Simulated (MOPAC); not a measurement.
# C9H12 (cumene): PM6-ORG

What is the adiabatic ionisation energy of C9H12 (cumene) at PM6-ORG? 

Program for the calculation: MOPAC 23.2.5.

6 further runs of the same task are left out: 6 set aside as unsound or not needed.

**Measured values to compare with.**

CRC Handbook of Chemistry and Physics quotes, for the gas at 298.15 K: heat of formation 1 kcal/mol.

The results are compared with them further down.

**1. Starting point**

C9H12 has 21 atoms, charge 0, and is taken as a singlet. As SMILES, `CC(C)c1ccccc1`. All atoms were displaced at random from a relaxed shape. The run starts from this shape.

Some bond lengths: C1–C2 1.520 Å, C2–C3 1.542 Å, C2–C4 1.521 Å, C4–C5 1.410 Å, C5–C6 1.372 Å, C6–C7 1.390 Å, C7–C8 1.377 Å, C4–C9 1.376 Å, C8–C9 1.391 Å, C1–H10 1.092 Å, C1–H11 1.094 Å, C1–H12 1.069 Å, C2–H13 1.084 Å, C3–H14 1.108 Å, C3–H15 1.081 Å, C3–H16 1.075 Å. Some angles: C1–C2–C3 111.3°, C1–C2–C4 112.0°, C3–C2–C4 110.2°, C2–C4–C5 120.0°, C2–C4–C9 121.0°, C5–C4–C9 119.0°, C4–C5–C6 120.0°, C5–C6–C7 120.8°, C6–C7–C8 119.0°, C7–C8–C9 120.8°.

**2. A structure relaxation at PM6-ORG**

run.mop reads:

```
PM6-ORG GNORM=0.02 SINGLET GRADIENTS DISP CYCLES=300 BONDS EF AUX(PRECISION=6) T=10M THREADS=1
PM6-ORG optimise

C      1.025453    -1.668711    -1.305901
C      0.848510    -1.130188     0.104127
C      0.076553    -2.127605     0.991482
C      0.157005     0.224824     0.114641
C     -1.148242     0.354563    -0.403803
C     -1.775534     1.574879    -0.386523
C     -1.124650     2.703667     0.097211
C      0.154074     2.575892     0.591978
C      0.805895     1.346994     0.575142
H      1.563169    -0.937472    -1.913576
H      0.040483    -1.840917    -1.750596
H      1.585595    -2.579481    -1.286923
H      1.827293    -0.979684     0.544043
H     -0.921024    -2.335237     0.556837
H      0.632352    -3.053373     1.044225
H     -0.050624    -1.732978     1.983345
H     -1.672757    -0.506011    -0.779122
H     -2.794539     1.659673    -0.784894
H     -1.618338     3.673693     0.104484
H      0.680960     3.454700     0.971856
H      1.792651     1.263624     0.969235
```

Started as:

```sh
$ mopac run.mop
```

run.out:

```text
MOPAC v23.2.5
PM6-ORG CALCULATION RESULTS
[...]
 *  GNORM      - EXIT WHEN GRADIENT NORM DROPS BELOW 0.020
[...]
           Empirical Formula: C9 H12  =    21 atoms
      MOLECULAR POINT GROUP   :   Cs
[...]
 CYCLE:     1 TIME:   0.008 TIME LEFT: 10.00M  GRAD.:    80.889 HEAT:  4.625975
[...]
 CYCLE:    68 TIME:   0.000 TIME LEFT: 10.00M  GRAD.:     0.021 HEAT:  1.688773
[...]
     SCF FIELD WAS ACHIEVED
[...]
                              SUM =          1.68877 KCAL/MOL = FINAL HEAT OF FORMATION
          TOTAL ENERGY            =      -1254.75227 EV
          ELECTRONIC ENERGY       =      -6764.13657 EV
          CORE-CORE REPULSION     =       5509.38430 EV
          COSMO AREA              =        172.14 SQUARE ANGSTROMS
          COSMO VOLUME            =        172.96 CUBIC ANGSTROMS
          GRADIENT NORM           =          0.02073          =       0.00452 PER ATOM
          IONIZATION POTENTIAL    =          9.404256 EV
          HOMO LUMO ENERGIES (EV) =         -9.404  0.908
          NO. OF FILLED LEVELS    =         24
          MOLECULAR WEIGHT        =        120.1938         POINT GROUP:  Cs
[...]
                             CARTESIAN COORDINATES
   1    C        1.013181634    -1.656003188    -1.314464989
   2    C        0.852751594    -1.119665825     0.118083586
   3    C        0.079033125    -2.124110083     0.988729544
   4    C        0.155099561     0.217226856     0.106818907
   5    C       -1.144029735     0.342706051    -0.393144555
   6    C       -1.782997489     1.578678260    -0.400704485
   7    C       -1.130641400     2.706542774     0.091795372
   8    C        0.163310246     2.590289099     0.591350131
   9    C        0.801962192     1.352689231     0.598688667
  10    H        1.571332163    -0.955278221    -1.944505089
  11    H        0.048073576    -1.839648321    -1.801850137
  12    H        1.565335646    -2.601941878    -1.319812571
  13    H        1.871553930    -1.015810094     0.552482563
[...]
              NET ATOMIC CHARGES AND DIPOLE CONTRIBUTIONS
  ATOM NO.   TYPE          CHARGE      No. of ELECS.   s-Pop       p-Pop
    1          C          -0.166075        4.1661     0.98517     3.18090
    2          C           0.000833        3.9992     1.01106     2.98810
    3          C          -0.166093        4.1661     0.98517     3.18092
    4          C          -0.013354        4.0134     1.04369     2.96967
    5          C          -0.071748        4.0717     1.03255     3.03920
    6          C          -0.060678        4.0607     1.03067     3.03001
    7          C          -0.068443        4.0684     1.03028     3.03817
    8          C          -0.059330        4.0593     1.03056     3.02877
    9          C          -0.077569        4.0776     1.03408     3.04349
   10          H           0.053275        0.9467     0.94672
   11          H           0.054282        0.9457     0.94572
   12          H           0.051271        0.9487     0.94873
[...]
 DIPOLE           X         Y         Z       TOTAL
 POINT-CHG.     0.146    -0.320    -0.006     0.352
 HYBRID        -0.045    -0.049    -0.028     0.073
 SUM            0.100    -0.370    -0.034     0.385
[...]
 * JOB ENDED NORMALLY *
[...]
```

Wall time 0.22 s (1 thread of Intel Xeon 6975P-C (Granite Rapids), shared host).

Steps, from the record of the run:

```csv
step,energy from the first frame kept (eV),largest force (eV/Å)
0,0.0000,1.4865
3,-0.1030,1.0276
6,-0.1233,0.1901
9,-0.1260,0.1548
12,-0.1266,0.1084
15,-0.1270,0.0374
18,-0.1270,0.0521
21,-0.1272,0.0140
24,-0.1272,0.0134
27,-0.1273,0.0062
30,-0.1273,0.0056
33,-0.1273,0.0056
36,-0.1273,0.0036
39,-0.1273,0.0035
42,-0.1274,0.0062
45,-0.1274,0.0012
48,-0.1274,0.0009
51,-0.1274,0.0004
54,-0.1274,0.0005
57,-0.1274,0.0006
60,-0.1272,0.0207
63,-0.1274,0.0005
66,-0.1274,0.0005
67,-0.1274,0.0004
```

After the run. Some bond lengths: C1–C2 1.538 Å, C2–C3 1.538 Å, C2–C4 1.508 Å, C4–C5 1.398 Å, C5–C6 1.391 Å, C6–C7 1.393 Å, C7–C8 1.392 Å, C4–C9 1.396 Å, C8–C9 1.393 Å, C1–H10 1.095 Å, C1–H11 1.097 Å, C1–H12 1.095 Å, C2–H13 1.112 Å, C3–H14 1.097 Å, C3–H15 1.095 Å, C3–H16 1.095 Å. Some angles: C1–C2–C3 110.6°, C1–C2–C4 110.5°, C3–C2–C4 110.5°, C2–C4–C5 120.8°, C2–C4–C9 120.3°, C5–C4–C9 118.9°, C4–C5–C6 120.6°, C5–C6–C7 120.2°, C6–C7–C8 119.6°, C7–C8–C9 120.2°.

**3. The doublet cation: a geometry optimisation at PM6-ORG**

job.mop reads:

```
pm6-org disp uhf charge=1 gnorm=0.05 cycles=300 aux(precision=6) threads=1
C9H12

C      1.013182 1    -1.656003 1    -1.314465 1
C      0.852752 1    -1.119666 1     0.118084 1
C      0.079033 1    -2.124110 1     0.988730 1
C      0.155100 1     0.217227 1     0.106819 1
C     -1.144030 1     0.342706 1    -0.393145 1
C     -1.782997 1     1.578678 1    -0.400704 1
C     -1.130641 1     2.706543 1     0.091795 1
C      0.163310 1     2.590289 1     0.591350 1
C      0.801962 1     1.352689 1     0.598689 1
H      1.571332 1    -0.955278 1    -1.944505 1
H      0.048074 1    -1.839648 1    -1.801850 1
H      1.565336 1    -2.601942 1    -1.319813 1
H      1.871554 1    -1.015810 1     0.552483 1
H     -0.925022 1    -2.328688 1     0.597967 1
H      0.606969 1    -3.082063 1     1.046189 1
H     -0.035997 1    -1.759278 1     2.014959 1
H     -1.666613 1    -0.528953 1    -0.781307 1
H     -2.791876 1     1.663049 1    -0.791329 1
H     -1.628814 1     3.670113 1     0.086014 1
H      0.677126 1     3.465102 1     0.976540 1
H      1.812487 1     1.282431 1     0.993196 1
```

Started as:

```sh
$ mopac job.mop
```

job.out:

```text
MOPAC v23.2.5
PM6-ORG CALCULATION RESULTS
[...]
 *  GNORM      - EXIT WHEN GRADIENT NORM DROPS BELOW 0.050
[...]
           Empirical Formula: C9 H12  =    21 atoms
      MOLECULAR POINT GROUP   :   Cs
[...]
 CYCLE:     1 TIME:   0.016 TIME LEFT:  2.00D  GRAD.:   143.806 HEAT:  207.3512
[...]
 CYCLE:    36 TIME:   0.008 TIME LEFT:  2.00D  GRAD.:     0.049 HEAT:  202.6000
[...]
     SCF FIELD WAS ACHIEVED
[...]
                              SUM =        202.60003 KCAL/MOL = FINAL HEAT OF FORMATION
          TOTAL ENERGY            =      -1246.07989 EV
          ELECTRONIC ENERGY       =      -6734.17933 EV
          CORE-CORE REPULSION     =       5488.09944 EV
          COSMO AREA              =        172.82 SQUARE ANGSTROMS
          COSMO VOLUME            =        173.83 CUBIC ANGSTROMS
          GRADIENT NORM           =          0.04856          =       0.01060 PER ATOM
          IONIZATION POTENTIAL    =         15.499200 EV
          ALPHA SOMO LUMO (EV)    =        -15.499 -5.898
          BETA  SOMO LUMO (EV)    =        -15.746 -8.015
          NO. OF ALPHA ELECTRONS  =         24
          NO. OF BETA  ELECTRONS  =         23
          MOLECULAR WEIGHT        =        120.1938         POINT GROUP:  Cs
[...]
                             CARTESIAN COORDINATES
   1    C        1.000285312    -1.641314584    -1.321163805
   2    C        0.860783547    -1.113593569     0.121595660
   3    C        0.067004353    -2.110519540     0.990947367
   4    C        0.170673030     0.202505978     0.111004035
   5    C       -1.171702494     0.333925425    -0.406403809
   6    C       -1.799460513     1.549148496    -0.415497395
   7    C       -1.132906146     2.699925656     0.087559595
   8    C        0.194315939     2.588755430     0.605082744
   9    C        0.826221361     1.377229468     0.616895560
  10    H        1.568481329    -0.952444890    -1.957486914
  11    H        0.032982812    -1.841225826    -1.800446765
  12    H        1.555247762    -2.590419209    -1.315222273
  13    H        1.885364638    -1.023954284     0.553423124
[...]
              NET ATOMIC CHARGES AND DIPOLE CONTRIBUTIONS
  ATOM NO.   TYPE          CHARGE      No. of ELECS.   s-Pop       p-Pop
    1          C          -0.151223        4.1512     0.98385     3.16738
    2          C          -0.077332        4.0773     1.02513     3.05220
    3          C          -0.151177        4.1512     0.98386     3.16732
    4          C           0.236825        3.7632     1.11198     2.65119
    5          C          -0.030566        4.0306     1.06058     2.96999
    6          C          -0.043874        4.0439     1.04955     2.99433
    7          C           0.139185        3.8608     1.08067     2.78014
    8          C          -0.010994        4.0110     1.05345     2.95755
    9          C          -0.065906        4.0659     1.05836     3.00755
   10          H           0.068905        0.9311     0.93109
   11          H           0.069545        0.9305     0.93046
   12          H           0.095284        0.9047     0.90472
[...]
 DIPOLE           X         Y         Z       TOTAL
 POINT-CHG.    -0.892     2.511     0.149     2.669
 HYBRID        -0.045     0.229     0.028     0.235
 SUM           -0.937     2.740     0.177     2.901
[...]
                    (S**2)  =    0.816880
[...]
 * JOB ENDED NORMALLY *
[...]
```

Run time: 0.22 s. Hardware: 1 thread of Intel Xeon 6975P-C (Granite Rapids), shared host.

Step by step:

```csv
step,energy from the first frame kept (eV),largest force (eV/Å)
0,0.0000,3.0777
2,-0.1809,0.5348
4,-0.2019,0.1582
6,-0.2043,0.1496
8,-0.2053,0.1347
10,-0.2055,0.0916
12,-0.2056,0.0682
14,-0.2057,0.0514
16,-0.2057,0.0543
18,-0.2058,0.0336
20,-0.2059,0.0142
22,-0.2059,0.0177
24,-0.2060,0.0116
26,-0.2060,0.0089
28,-0.2060,0.0031
30,-0.2060,0.0027
32,-0.2060,0.0012
34,-0.2060,0.0012
35,-0.2060,0.0007
```

After the run. Some bond lengths: C1–C2 1.543 Å, C2–C3 1.543 Å, C2–C4 1.486 Å, C4–C5 1.445 Å, C5–C6 1.368 Å, C6–C7 1.422 Å, C7–C8 1.429 Å, C4–C9 1.437 Å, C8–C9 1.366 Å, C1–H10 1.096 Å, C1–H11 1.098 Å, C1–H12 1.099 Å, C2–H13 1.115 Å, C3–H14 1.098 Å, C3–H15 1.099 Å, C3–H16 1.096 Å. Some angles: C1–C2–C3 110.6°, C1–C2–C4 109.8°, C3–C2–C4 109.7°, C2–C4–C5 121.0°, C2–C4–C9 120.6°, C5–C4–C9 118.4°, C4–C5–C6 120.6°, C5–C6–C7 120.1°, C6–C7–C8 120.0°, C7–C8–C9 120.1°.

**4. What came out**

At PM6-ORG:

| quantity | value |
| --- | --- |
| run 1, PM6-ORG: total energy at the end | -46.11130 Eh |
| run 1, PM6-ORG: dipole moment | 0.38 D |
| run 1, PM6-ORG: HOMO energy | -9.40 eV |
| run 1, PM6-ORG: LUMO energy | 0.91 eV |
| run 1, PM6-ORG: HOMO–LUMO gap | 10.31 eV |
| run 1, PM6-ORG: dispersion energy | -168.72 kJ/mol |
| run 1, PM6-ORG: heat of formation | 1.7 kcal/mol |
| doublet cation: total energy at the end | -45.79259 Eh |
| doublet cation: HOMO energy (over α and β) | -15.50 eV |
| doublet cation: LUMO energy (over α and β) | -8.02 eV |
| doublet cation: dispersion energy | -164.05 kJ/mol |
| doublet cation: heat of formation | 202.6 kcal/mol |
| doublet cation: ⟨S²⟩ | 0.817 |
| adiabatic ionisation energy (to the doublet cation, no zero-point term) | 8.712 eV |

What this shows: The adiabatic ionisation energy (to the doublet cation, no zero-point term) is 8.71 eV (841 kJ/mol). The optimisation (run 1, PM6-ORG) took 67 steps and changed the energy by -0.127 eV. The measured heat of formation at 298 K is 1.0 kcal/mol (CRC Handbook of Chemistry and Physics); the method is off by +0.7 kcal/mol. The optimisation (doublet cation) took 35 steps and changed the energy by -0.206 eV.
